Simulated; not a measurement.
MnH2O2 (Pyrochroite):

```xyz
5
Lattice="3.2500 0.0000 0.0000 -1.6250 2.8146 0.0000 0.0000 0.0000 4.4800" Properties=species:S:1:pos:R:3 pbc="T T T"
Mn    0.0000    0.0000    0.0000
O     1.6250    0.9382    3.4675
O     0.0000    1.8764    1.0125
H     1.6250    0.9382    2.4819
H     0.0000    1.8764    1.9981
```

```yaml
Program: an electronic-structure code
Task: relaxation of cell and atoms
Functional: PBE
Potentials_or_basis: built-in PAW
Cutoff: "420 eV (not typed: the program's choice for these potentials)"
k_mesh: 9 × 9 × 6
Occupations: fermi-dirac, width 0.05 eV
Spin: collinear spin, ferromagnetic start
Starting_moments: "[4.0, 0.0, 0.0, 0.0, 0.0] μB"
```

At the start: volume 8.20 Å³/atom.

Question: How do energy, volume and symmetry change on relaxing?

Answer: It ends after 15 steps and the volume is 9.42 Å³/atom (+14.9 %); space group P-3m1 (No. 164, to 0.05 Å); moment 5.00 μB per cell.

The path:
```csv
step,energy change (eV),largest force (eV/Å),volume (Å³)
1,0.0000,1.3234,40.98
2,-0.1359,0.4268,44.76
3,-0.1484,0.1427,45.27
4,-0.1478,0.0168,45.62
5,-0.1481,0.0011,45.57
6,-0.1830,0.0061,45.57
7,-0.1830,0.0159,46.42
8,-0.1817,0.0128,46.84
9,-0.1816,0.0122,46.87
10,-0.1815,0.0003,46.88
11,-0.1878,0.0023,46.88
12,-0.1873,0.0037,47.05
13,-0.1879,0.0032,47.05
14,-0.1878,0.0001,47.10
15,-0.1879,0.0001,47.10
```

Final structure:
```xyz
5
Lattice="3.3610 0.0000 0.0000 -1.6805 2.9107 0.0000 0.0000 0.0000 4.8140" Properties=species:S:1:pos:R:3 pbc="T T T"
Mn    0.0000    0.0000    0.0000
O     1.6805    0.9702    3.7480
O     0.0000    1.9405    1.0661
H     1.6805    0.9702    2.7750
H     0.0000    1.9405    2.0390
```

Caveat: the plane-wave basis is chosen anew once the cell has moved, so the energies of steps on either side of that aren't comparable; the pressure holds a Pulay correction of +0.7 GPa for the finite cutoff; a cell with one magnetic atom can't hold antiferromagnetic order, which such compounds often take.

Cost: the PBE cell relaxation behind this (5 atoms in its input) took 62 s on 2 threads of Arm Neoverse V1, with a peak memory of 0.41 GiB. Launch command: `dft run input.yaml --threads 2 --pin off --max-ram 5632MiB --backend cpu --events-out ev --progress --plain --runs-dir out`. The host was shared with other jobs. The program was a development build.
